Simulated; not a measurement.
**Ionisation energy and size from Li to Ne**

Aim: how ionisation energy and size change along these elements, and how far this level of theory lands from NIST. Each species and its ion are run in their NIST ground configurations.

Program: a radial shooting solver on a logarithmic mesh, Libxc functionals. Level of theory: scalar-relativistic Kohn-Sham, PBE, spin-polarised, spherical densities, point nucleus; open shells are filled with parallel spins first. These are calculated values, not measurements, unless marked.

## (1) The system

| Property | Result |
| --- | --- |
| species | Li, Be, B, C, N, O, F, Ne |
| runs | 16, each species and its next ion |

## (2) Li, [He] 2s1

Settings of this run:

```text
Z 3
configuration [He] 2s1
relativity scalar-relativistic
functional pbe,pbe
spin polarised
nucleus point
c 137.035999084
```

## (3) Li⁺, [He]

Settings of this run:

```text
Z 3
configuration [He]
relativity scalar-relativistic
functional pbe,pbe
spin polarised
nucleus point
c 137.035999084
```

## (4) Be, [He] 2s2

Settings of this run:

```text
Z 4
configuration [He] 2s2
relativity scalar-relativistic
functional pbe,pbe
spin polarised
nucleus point
c 137.035999084
```

## (5) Be⁺, [He] 2s1

Settings of this run:

```text
Z 4
configuration [He] 2s1
relativity scalar-relativistic
functional pbe,pbe
spin polarised
nucleus point
c 137.035999084
```

## (6) B, [He] 2s2 2p1

Settings of this run:

```text
Z 5
configuration [He] 2s2 2p1
relativity scalar-relativistic
functional pbe,pbe
spin polarised
nucleus point
c 137.035999084
```

## (7) B⁺, [He] 2s2

Settings of this run:

```text
Z 5
configuration [He] 2s2
relativity scalar-relativistic
functional pbe,pbe
spin polarised
nucleus point
c 137.035999084
```

## (8) C, [He] 2s2 2p2

Settings of this run:

```text
Z 6
configuration [He] 2s2 2p2
relativity scalar-relativistic
functional pbe,pbe
spin polarised
nucleus point
c 137.035999084
```

## (9) C⁺, [He] 2s2 2p1

Settings of this run:

```text
Z 6
configuration [He] 2s2 2p1
relativity scalar-relativistic
functional pbe,pbe
spin polarised
nucleus point
c 137.035999084
```

## (10) N, [He] 2s2 2p3

Settings of this run:

```text
Z 7
configuration [He] 2s2 2p3
relativity scalar-relativistic
functional pbe,pbe
spin polarised
nucleus point
c 137.035999084
```

## (11) N⁺, [He] 2s2 2p2

Settings of this run:

```text
Z 7
configuration [He] 2s2 2p2
relativity scalar-relativistic
functional pbe,pbe
spin polarised
nucleus point
c 137.035999084
```

## (12) O, [He] 2s2 2p4

Settings of this run:

```text
Z 8
configuration [He] 2s2 2p4
relativity scalar-relativistic
functional pbe,pbe
spin polarised
nucleus point
c 137.035999084
```

## (13) O⁺, [He] 2s2 2p3

Settings of this run:

```text
Z 8
configuration [He] 2s2 2p3
relativity scalar-relativistic
functional pbe,pbe
spin polarised
nucleus point
c 137.035999084
```

## (14) F, [He] 2s2 2p5

Settings of this run:

```text
Z 9
configuration [He] 2s2 2p5
relativity scalar-relativistic
functional pbe,pbe
spin polarised
nucleus point
c 137.035999084
```

## (15) F⁺, [He] 2s2 2p4

Settings of this run:

```text
Z 9
configuration [He] 2s2 2p4
relativity scalar-relativistic
functional pbe,pbe
spin polarised
nucleus point
c 137.035999084
```

## (16) Ne, [Ne]

Settings of this run:

```text
Z 10
configuration [Ne]
relativity scalar-relativistic
functional pbe,pbe
spin polarised
nucleus point
c 137.035999084
```

## (17) Ne⁺, [He] 2s2 2p5

Settings of this run:

```text
Z 10
configuration [He] 2s2 2p5
relativity scalar-relativistic
functional pbe,pbe
spin polarised
nucleus point
c 137.035999084
```

Before running it: what results should come out? Wanted: for each run, species; configuration; Δ-SCF; NIST; −ε(HOMO); its level; widest level; its <r>.

The runs gave:

```csv
species,configuration,Δ-SCF (eV),NIST (eV),−ε(HOMO) (eV),its level,widest level,its <r> (bohr)
Li,[He] 2s1,5.591,5.392 (exp.),3.228,2s,2s,3.79
Be,[He] 2s2,8.998,9.323 (exp.),5.610,2s,2s,2.60
B,[He] 2s2 2p1,8.486,8.298 (exp.),4.019,2p,2p,2.25
C,[He] 2s2 2p2,11.672,11.260 (exp.),6.095,2p,2p,1.75
N,[He] 2s2 2p3,14.904,14.534 (exp.),8.299,2p,2p,1.43
O,[He] 2s2 2p4,13.671,13.618 (exp.),7.186,2p,2p,1.33
F,[He] 2s2 2p5,17.834,17.423 (exp.),10.225,2p,2p,1.13
Ne,[Ne],21.969,21.565 (exp.),13.334,2p,2p,0.982
```

**Reading.** Reference values: NIST Atomic Spectra Database (exp. measured, semi-emp. semi-empirical, theory a theoretical value adopted there). By these runs, which need not match the measured order, Ne holds its electron most tightly (21.969 eV) and Li least (5.591 eV); the widest outer orbital is the 2s of Li. The Δ-SCF values miss the measured or semi-empirical entries by +1.7 % in the signed mean; the largest miss is +3.7 % (Li). Open shells are spherical and high-spin; term and fine-structure splittings are not resolved.

**Sources of the measured values.**

NIST Atomic Spectra Database reports: ionisation energy of Li 5.39171 eV; ionisation energy of Be 9.3227 eV; ionisation energy of B 8.29802 eV; ionisation energy of C 11.2603 eV; ionisation energy of N 14.5341 eV; ionisation energy of O 13.6181 eV; ionisation energy of F 17.4228 eV; ionisation energy of Ne 21.5645 eV.

Run times: 16 timed runs behind this took 0.03 to 0.07 s of wall time each (median 0.06 s), on one thread (processor not recorded).
